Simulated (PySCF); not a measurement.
# SnH₄: fields and orbitals


Method: levels as typed in each script, gas phase, geometry from GFN2-xTB; program: PySCF 2.14.0.

## 1. The system as given

SMILES `[SnH4]`, 5 atoms, charge 0, spin multiplicity 1.

Bond lengths: Sn1–H2 1.638 Å, Sn1–H3 1.638 Å, Sn1–H4 1.638 Å, Sn1–H5 1.638 Å. Angles: H2–Sn1–H3 109.5°, H2–Sn1–H4 109.5°, H2–Sn1–H5 109.5°, H3–Sn1–H4 109.5°, H3–Sn1–H5 109.5°, H4–Sn1–H5 109.5°.

Geometry (Å):

```xyz
5
charge 0, multiplicity 1
Sn    0.0000    0.0000    0.0000
H    -0.9460   -1.2436   -0.4929
H    -0.9460    1.2436    0.4929
H     0.9462   -0.4930    1.2435
H     0.9462    0.4930   -1.2435
```

## 2. Density, bond paths and surface potential (PBE/def2-tzvp)

Contents of input.py:

```python
import numpy as np
from pyscf import gto, scf, dft
from pyscf.scf import atom_ks, atom_hf
from scipy.linalg import block_diag

def solve(mol, dm0=None, hcore=None):
    mf = (dft.UKS if mol.spin else dft.RKS)(mol, xc='pbe')
    mf.grids.level = 3
    mf = mf.density_fit(auxbasis='def2-universal-jkfit')
    mf.conv_tol, mf.max_cycle = 1e-8, 80
    if hcore is not None:
        mf.get_hcore = lambda *args: hcore
    mf.kernel(dm0)
    if not mf.converged:
        mf = mf.newton().run(mf.mo_coeff, mf.mo_occ, max_cycle=30)
    assert mf.converged, 'SCF not converged'
    return mf

mol = gto.M(atom='''
Sn    -0.00001     0.00000     0.00000
H     -0.94602    -1.24362    -0.49295
H     -0.94602     1.24363     0.49295
H      0.94620    -0.49301     1.24346
H      0.94620     0.49302    -1.24346
''', basis='def2-tzvp', ecp={'Sn': 'def2-tzvp'}, charge=0, spin=0, verbose=4)
mf = solve(mol)
mf.analyze()
# spherically averaged free atoms, for the promolecule
atom_ks.AtomSphAverageRKS.init_guess_by_vsap = lambda self, mol=None: self.init_guess_by_minao(mol)  # core potentials
atm = atom_ks.get_atm_nrks(mol, xc='pbe')
pro = block_diag(*[(atm[a[0]][2] * atm[a[0]][3]) @ atm[a[0]][2].T for a in mol._atom])
np.savez('result.npz', e=mf.e_tot, c=mf.mo_coeff, occ=mf.mo_occ, eps=mf.mo_energy, pro=pro, dip=mf.dip_moment(verbose=0), s2=mf.spin_square()[0])
```

Started as:

```sh
> OMP_NUM_THREADS=1 python input.py
```

The log of the run:

```text
[ENV] PYSCF_TMPDIR <dir>
[ENV] PYSCF_MAX_MEMORY 2200
[INPUT] verbose = 4
[INPUT] num. atoms = 5
[INPUT] num. electrons = 26
[INPUT] charge = 0
[INPUT] spin (= nelec alpha-beta = 2S) = 0
[INPUT] symmetry False subgroup None
[INPUT] Mole.unit = angstrom
[INPUT] Symbol           X                Y                Z      unit          X                Y                Z       unit  Magmom
[INPUT]  1 Sn    -0.000010000000   0.000000000000   0.000000000000 AA   -0.000018897261   0.000000000000   0.000000000000 Bohr   0.0
[INPUT]  2 H     -0.946020000000  -1.243620000000  -0.492950000000 AA   -1.787718708361  -2.350101203032  -0.931540493104 Bohr   0.0
[INPUT]  3 H     -0.946020000000   1.243630000000   0.492950000000 AA   -1.787718708361   2.350120100293   0.931540493104 Bohr   0.0
[INPUT]  4 H      0.946200000000  -0.493010000000   1.243460000000 AA    1.788058859063  -0.931653876672   2.349798846852 Bohr   0.0
[INPUT]  5 H      0.946200000000   0.493020000000  -1.243460000000 AA    1.788058859063   0.931672773933  -2.349798846852 Bohr   0.0

nuclear repulsion = 29.6082245834535
number of shells = 32
number of NR pGTOs = 123
number of NR cGTOs = 74
basis = def2-tzvp
ecp = {'Sn': 'def2-tzvp'}

******** <class 'pyscf.df.df_jk.DFRKS'> ********
method = DFRKS
initial guess = minao
damping factor = 0
level_shift factor = 0
DIIS = <class 'pyscf.scf.diis.CDIIS'>
diis_start_cycle = 1
diis_space = 8
diis_damp = 0
SCF conv_tol = 1e-08
SCF conv_tol_grad = None
SCF max_cycles = 80
direct_scf = False
XC library pyscf.dft.libxc version 7.0.0
    S. Lehtola, C. Steigemann, M. J.T. Oliveira, and M. A.L. Marques.,  SoftwareX 7, 1–5 (2018)
XC functionals = pbe
    J. P. Perdew, K. Burke, and M. Ernzerhof.,  Phys. Rev. Lett. 77, 3865 (1996)
    J. P. Perdew, K. Burke, and M. Ernzerhof.,  Phys. Rev. Lett. 78, 1396 (1997)
    J. P. Perdew, K. Burke, and M. Ernzerhof.,  Phys. Rev. Lett. 77, 3865 (1996)
    J. P. Perdew, K. Burke, and M. Ernzerhof.,  Phys. Rev. Lett. 78, 1396 (1997)
radial grids:
    Treutler-Ahlrichs [JCP 102, 346 (1995); DOI:10.1063/1.469408] (M4) radial grids

becke partition: Becke, JCP 88, 2547 (1988); DOI:10.1063/1.454033
pruning grids: <function nwchem_prune at 0x7d3dfeb8f600>
grids dens level: 3
symmetrized grids: False
atomic radii adjust function: <function treutler_atomic_radii_adjust at 0x7d3dfeb8fba0>
small_rho_cutoff = 0
Set gradient conv threshold to 0.0001
Initial guess from minao.
tot grids = 61192
init E= -179.822785056865
  HOMO = -0.810942884268677  LUMO = -0.435328446639553  gap/eV = 10.22099
cycle= 1 E= -215.197512249157  delta_E= -35.4  |g|= 2.83  |ddm|= 31.3
  HOMO = -0.0413608513840096  LUMO = 0.0999738059054991  gap/eV = 3.84591
cycle= 2 E= -211.379593264073  delta_E= 3.82  |g|= 6.35  |ddm|= 8.12
  HOMO = -0.281346752847219  LUMO = 0.0207887824722538  gap/eV = 8.22153
cycle= 3 E= -216.609896574208  delta_E= -5.23  |g|= 0.41  |ddm|= 3.41
  HOMO = -0.287572525164928  LUMO = 0.0114394171296882  gap/eV = 8.13653
cycle= 4 E= -216.640793138933  delta_E= -0.0309  |g|= 0.0415  |ddm|= 0.564
  HOMO = -0.293398787500496  LUMO = 0.00921334464762825  gap/eV = 8.23450
cycle= 5 E= -216.641394861496  delta_E= -0.000602  |g|= 0.0156  |ddm|= 0.0854
  HOMO = -0.294512159268678  LUMO = 0.00833782061105677  gap/eV = 8.24097
cycle= 6 E= -216.641462596349  delta_E= -6.77e-05  |g|= 0.000688  |ddm|= 0.028
  HOMO = -0.294179186834748  LUMO = 0.00853277841571166  gap/eV = 8.23721
cycle= 7 E= -216.641462818669  delta_E= -2.22e-07  |g|= 0.000107  |ddm|= 0.0016
  HOMO = -0.294208772344287  LUMO = 0.00851312005356912  gap/eV = 8.23748
cycle= 8 E= -216.641462823926  delta_E= -5.26e-09  |g|= 1.14e-05  |ddm|= 0.000263
  HOMO = -0.294209436741394  LUMO = 0.00851388916795518  gap/eV = 8.23752
Extra cycle  E= -216.641462823916  delta_E= 1.03e-11  |g|= 1.3e-05  |ddm|= 1.76e-05
converged SCF energy = -216.641462823916
**** SCF Summaries ****
Total Energy =                        -216.641462823915617
Nuclear Repulsion Energy =              29.608224583453513
One-electron Energy =                 -437.470796131793747
Two-electron Energy =                  191.221108724424624
Two-electron Coulomb Energy =          210.715379723609942
DFT Exchange-Correlation Energy =      -19.494270999185307
HOMO-LUMO gap [eV] =                     8.237521278577573
**** MO energy ****
MO #1   energy= -4.886280649615    occ= 2
MO #2   energy= -3.26635377236403  occ= 2
MO #3   energy= -3.26635289586969  occ= 2
MO #4   energy= -3.26635142302987  occ= 2
MO #5   energy= -0.93401375362719  occ= 2
MO #6   energy= -0.934012529439364 occ= 2
MO #7   energy= -0.934011530385838 occ= 2
MO #8   energy= -0.927846908216717 occ= 2
MO #9   energy= -0.927845179828414 occ= 2
MO #10  energy= -0.485525053201002 occ= 2
MO #11  energy= -0.29424981407407  occ= 2
MO #12  energy= -0.294231095936605 occ= 2
MO #13  energy= -0.294209436741394 occ= 2
MO #14  energy= 0.00851388916795518 occ= 0
MO #15  energy= 0.00853720395213233 occ= 0
MO #16  energy= 0.00856510901528174 occ= 0
MO #17  energy= 0.0108916206614986 occ= 0
MO #18  energy= 0.0812149959421443 occ= 0
MO #19  energy= 0.0812171538383094 occ= 0
MO #20  energy= 0.0812201240676536 occ= 0
MO #21  energy= 0.132370063384563  occ= 0
MO #22  energy= 0.132379308278016  occ= 0
MO #23  energy= 0.173403284162223  occ= 0
MO #24  energy= 0.27659559215496   occ= 0
MO #25  energy= 0.276607191407242  occ= 0
MO #26  energy= 0.276624876878796  occ= 0
MO #27  energy= 0.368468638211366  occ= 0
MO #28  energy= 0.404164828393933  occ= 0
MO #29  energy= 0.404184525821013  occ= 0
MO #30  energy= 0.404207634392339  occ= 0
MO #31  energy= 0.617451482167106  occ= 0
MO #32  energy= 0.617457335617168  occ= 0
MO #33  energy= 0.617472706413582  occ= 0
MO #34  energy= 0.645489147620195  occ= 0
MO #35  energy= 0.645489710358427  occ= 0
MO #36  energy= 0.645491052976487  occ= 0
MO #37  energy= 0.842024564876477  occ= 0
MO #38  energy= 0.84212390489013   occ= 0
MO #39  energy= 0.842186762819394  occ= 0
MO #40  energy= 0.916230530266756  occ= 0
MO #41  energy= 1.01491760847134   occ= 0
MO #42  energy= 1.0149258020793    occ= 0
MO #43  energy= 1.12617225949512   occ= 0
MO #44  energy= 1.12617677093134   occ= 0
MO #45  energy= 1.12618533308723   occ= 0
MO #46  energy= 1.60195755569537   occ= 0
MO #47  energy= 1.6020257821267    occ= 0
MO #48  energy= 1.60215141476192   occ= 0
MO #49  energy= 1.65772622044477   occ= 0
MO #50  energy= 1.65785495700503   occ= 0
MO #51  energy= 1.73694553016009   occ= 0
MO #52  energy= 1.73704890340755   occ= 0
MO #53  energy= 1.73710166101758   occ= 0
MO #54  energy= 1.90406227628358   occ= 0
MO #55  energy= 2.15969538353328   occ= 0
MO #56  energy= 2.20425229844773   occ= 0
MO #57  energy= 2.20429753783877   occ= 0
MO #58  energy= 2.20436111885398   occ= 0
MO #59  energy= 2.31124574212571   occ= 0
MO #60  energy= 2.3113126515147    occ= 0
MO #61  energy= 2.31134979275889   occ= 0
MO #62  energy= 2.31144671400387   occ= 0
MO #63  energy= 2.31148822368284   occ= 0
MO #64  energy= 2.31151854962891   occ= 0
MO #65  energy= 2.66266564004825   occ= 0
MO #66  energy= 2.77658613516208   occ= 0
MO #67  energy= 2.77662804387437   occ= 0
MO #68  energy= 2.77665574477512   occ= 0
MO #69  energy= 3.47236072013582   occ= 0
MO #70  energy= 36.2263990798801   occ= 0
MO #71  energy= 36.7967939828273   occ= 0
MO #72  energy= 36.7968342323789   occ= 0
MO #73  energy= 36.7968736311314   occ= 0
MO #74  energy= 113.486489510556   occ= 0
 ** Mulliken pop on meta-lowdin orthogonal AOs  **
 ** Mulliken pop  **
pop of  0 Sn 4s           1.78028
pop of  0 Sn 5s           1.17875
pop of  0 Sn 6s           0.01907
pop of  0 Sn 7s           0.08143
pop of  0 Sn 8s           0.02635
pop of  0 Sn 9s           0.10005
pop of  0 Sn 4px          0.01028
pop of  0 Sn 4py          0.29372
pop of  0 Sn 4pz          0.29372
pop of  0 Sn 5px          1.69978
pop of  0 Sn 5py          1.71184
pop of  0 Sn 5pz          1.71179
pop of  0 Sn 6px          0.22377
pop of  0 Sn 6py          0.14130
pop of  0 Sn 6pz          0.13275
pop of  0 Sn 7px          0.13040
pop of  0 Sn 7py          0.03115
pop of  0 Sn 7pz          0.03005
pop of  0 Sn 8px          0.08338
pop of  0 Sn 8py          0.00263
pop of  0 Sn 8pz          0.00283
pop of  0 Sn 4dxy         1.34018
pop of  0 Sn 4dyz         1.34000
pop of  0 Sn 4dz^2        1.34151
pop of  0 Sn 4dxz         1.33934
pop of  0 Sn 4dx2-y2      1.99748
pop of  0 Sn 5dxy         0.46937
pop of  0 Sn 5dyz         0.47521
pop of  0 Sn 5dz^2        0.42644
pop of  0 Sn 5dxz         0.49681
pop of  0 Sn 5dx2-y2      0.01279
pop of  0 Sn 6dxy         0.14696
pop of  0 Sn 6dyz         0.14678
pop of  0 Sn 6dz^2        0.14843
pop of  0 Sn 6dxz         0.14613
pop of  0 Sn 6dx2-y2      0.01251
pop of  0 Sn 4f-3         0.00005
pop of  0 Sn 4f-2         0.00029
pop of  0 Sn 4f-1         0.00008
pop of  0 Sn 4f+0         0.00003
pop of  0 Sn 4f+1         0.00027
pop of  0 Sn 4f+2         0.00010
pop of  0 Sn 4f+3         0.00023
pop of  0 Sn 5f-3         0.00150
pop of  0 Sn 5f-2         0.00198
pop of  0 Sn 5f-1         0.00250
pop of  0 Sn 5f+0         0.00201
pop of  0 Sn 5f+1         0.00288
pop of  0 Sn 5f+2         0.00199
pop of  0 Sn 5f+3         0.00332
pop of  1 H 1s            1.51535
pop of  1 H 2s            0.02941
pop of  1 H 3s            0.01010
pop of  1 H 2px           0.01605
pop of  1 H 2py           0.01877
pop of  1 H 2pz           0.00537
pop of  2 H 1s            1.51535
pop of  2 H 2s            0.02941
pop of  2 H 3s            0.01010
pop of  2 H 2px           0.01605
pop of  2 H 2py           0.01877
pop of  2 H 2pz           0.00537
pop of  3 H 1s            1.52003
pop of  3 H 2s            0.03949
pop of  3 H 3s            0.01000
pop of  3 H 2px           0.02220
pop of  3 H 2py           0.00939
pop of  3 H 2pz           0.03260
pop of  4 H 1s            1.52003
pop of  4 H 2s            0.03949
pop of  4 H 3s            0.01000
pop of  4 H 2px           0.02220
pop of  4 H 2py           0.00939
pop of  4 H 2pz           0.03260
 ** Mulliken atomic charges  **
charge of    0Sn =      2.45754
charge of    1H =     -0.59506
charge of    2H =     -0.59506
charge of    3H =     -0.63371
charge of    4H =     -0.63371
Dipole moment(X, Y, Z, Debye): -0.00050, -0.00003,  0.00000
Spherically averaged atomic KS for {'Sn', 'H'}

******** <class 'pyscf.scf.atom_ks.AtomSphAverageRKS'> ********
method = AtomSphAverageRKS
initial guess = vsap
damping factor = 0
level_shift factor = 0
diis_start_cycle = 1
diis_space = 12
SCF conv_tol = 1e-09
SCF conv_tol_grad = None
SCF max_cycles = 50
direct_scf = True
direct_scf_tol = 1e-13
XC library pyscf.dft.libxc version 7.0.0
    S. Lehtola, C. Steigemann, M. J.T. Oliveira, and M. A.L. Marques.,  SoftwareX 7, 1–5 (2018)
XC functionals = pbe
    J. P. Perdew, K. Burke, and M. Ernzerhof.,  Phys. Rev. Lett. 77, 3865 (1996)
    J. P. Perdew, K. Burke, and M. Ernzerhof.,  Phys. Rev. Lett. 78, 1396 (1997)
    J. P. Perdew, K. Burke, and M. Ernzerhof.,  Phys. Rev. Lett. 77, 3865 (1996)
    J. P. Perdew, K. Burke, and M. Ernzerhof.,  Phys. Rev. Lett. 78, 1396 (1997)
radial grids:
    Treutler-Ahlrichs [JCP 102, 346 (1995); DOI:10.1063/1.469408] (M4) radial grids

becke partition: Becke, JCP 88, 2547 (1988); DOI:10.1063/1.454033
pruning grids: <function nwchem_prune at 0x7d3dfeb8f600>
grids dens level: 3
symmetrized grids: False
atomic radii adjust function: <function treutler_atomic_radii_adjust at 0x7d3dfeb8fba0>
User specified grid scheme (100, 434)
small_rho_cutoff = 0
Set gradient conv threshold to 3.16228e-05
tot grids = 22968
init E= -148.085805476109
cycle= 1 E= -183.666320111774  delta_E= -35.6  |g|=    0  |ddm|= 29.7
cycle= 2 E= -183.042565637109  delta_E= 0.624  |g|=    0  |ddm|= 7.94
cycle= 3 E= -184.610519040734  delta_E= -1.57  |g|=    0  |ddm|= 3.12
cycle= 4 E= -184.610322232875  delta_E= 0.000197  |g|=    0  |ddm|= 0.561
cycle= 5 E= -184.617021977089  delta_E= -0.0067  |g|=    0  |ddm|= 0.304
cycle= 6 E= -184.617023089604  delta_E= -1.11e-06  |g|=    0  |ddm|= 0.00666
cycle= 7 E= -184.617023289439  delta_E= -2e-07  |g|=    0  |ddm|= 0.00374
cycle= 8 E= -184.617023579054  delta_E= -2.9e-07  |g|=    0  |ddm|= 0.00239
cycle= 9 E= -184.617023578247  delta_E= 8.07e-10  |g|=    0  |ddm|= 0.00111
Extra cycle  E= -184.617023576792  delta_E= 1.45e-09  |g|=    0  |ddm|= 0.00108
Atomic HF for atom  Sn  converged. SCF energy = -184.617023576792

******** <class 'pyscf.scf.atom_ks.AtomSphAverageRKS'> ********
method = AtomSphAverageRKS
initial guess = vsap
damping factor = 0
level_shift factor = 0
diis_start_cycle = 1
diis_space = 12
SCF conv_tol = 1e-09
SCF conv_tol_grad = None
SCF max_cycles = 50
direct_scf = True
direct_scf_tol = 1e-13
XC library pyscf.dft.libxc version 7.0.0
    S. Lehtola, C. Steigemann, M. J.T. Oliveira, and M. A.L. Marques.,  SoftwareX 7, 1–5 (2018)
XC functionals = pbe
    J. P. Perdew, K. Burke, and M. Ernzerhof.,  Phys. Rev. Lett. 77, 3865 (1996)
    J. P. Perdew, K. Burke, and M. Ernzerhof.,  Phys. Rev. Lett. 78, 1396 (1997)
    J. P. Perdew, K. Burke, and M. Ernzerhof.,  Phys. Rev. Lett. 77, 3865 (1996)
    J. P. Perdew, K. Burke, and M. Ernzerhof.,  Phys. Rev. Lett. 78, 1396 (1997)
radial grids:
    Treutler-Ahlrichs [JCP 102, 346 (1995); DOI:10.1063/1.469408] (M4) radial grids

becke partition: Becke, JCP 88, 2547 (1988); DOI:10.1063/1.454033
pruning grids: <function nwchem_prune at 0x7d3dfeb8f600>
grids dens level: 3
symmetrized grids: False
atomic radii adjust function: <function treutler_atomic_radii_adjust at 0x7d3dfeb8fba0>
User specified grid scheme (100, 434)
small_rho_cutoff = 0
Set gradient conv threshold to 3.16228e-05
tot grids = 26240
init E= 29.1627741542818
cycle= 1 E= 29.1503809634477  delta_E= -0.0124  |g|=    0  |ddm|= 0.233
cycle= 2 E= 29.1498839595645  delta_E= -0.000497  |g|=    0  |ddm|= 0.0629
cycle= 3 E= 29.1498668239646  delta_E= -1.71e-05  |g|=    0  |ddm|= 0.0111
cycle= 4 E= 29.1498662043441  delta_E= -6.2e-07  |g|=    0  |ddm|= 0.00214
cycle= 5 E= 29.1498661821207  delta_E= -2.22e-08  |g|=    0  |ddm|= 0.000404
cycle= 6 E= 29.1498661813223  delta_E= -7.98e-10  |g|=    0  |ddm|= 7.67e-05
Extra cycle  E= 29.1498661812936  delta_E= -2.87e-11  |g|=    0  |ddm|= 1.45e-05
Atomic HF for atom  H  converged. SCF energy = 29.1498661812936
```

It took 6.2 s on 1 thread of Intel Xeon Platinum 8259CL at 2.50GHz (Skylake/Cascade Lake), shared host; peak memory 0.29 GiB.

The free atoms at the end serve only for the promolecule density; their printed energies are not used.

## 3. What the saved matrices give

Deformation density: the molecule less spherical free atoms.

In all, 1.0 electrons are displaced relative to the promolecule.

Topology of the density (QTAIM).

5 nuclei, 4 bond, 0 ring and 0 cage critical points: 5 − 4 + 0 − 0 = 1, as the Poincaré–Hopf relation requires.

| bond | length (Å) | ρ (a.u.) | ∇²ρ (a.u.) | ε | H (a.u.) |
| --- | --- | --- | --- | --- | --- |
| Sn1–H2 (×4) | 1.638 | 0.128 | +0.09 | 0.00 | −0.071 |

Polar or intermediate (positive Laplacian, negative energy density H): ρ = 0.128, ∇²ρ = +0.09, H = −0.071 a.u.

On the 0.001 a.u. surface of the density.

The lowest local ionisation energy is 8.3 eV, 1.5 Å from H4, and at symmetry-equivalent points. For comparison, the highest occupied orbital lies at −8.0 eV.

About 75 Å³; the dipole moment is 0.0 D.

[end of part 1 of 3]
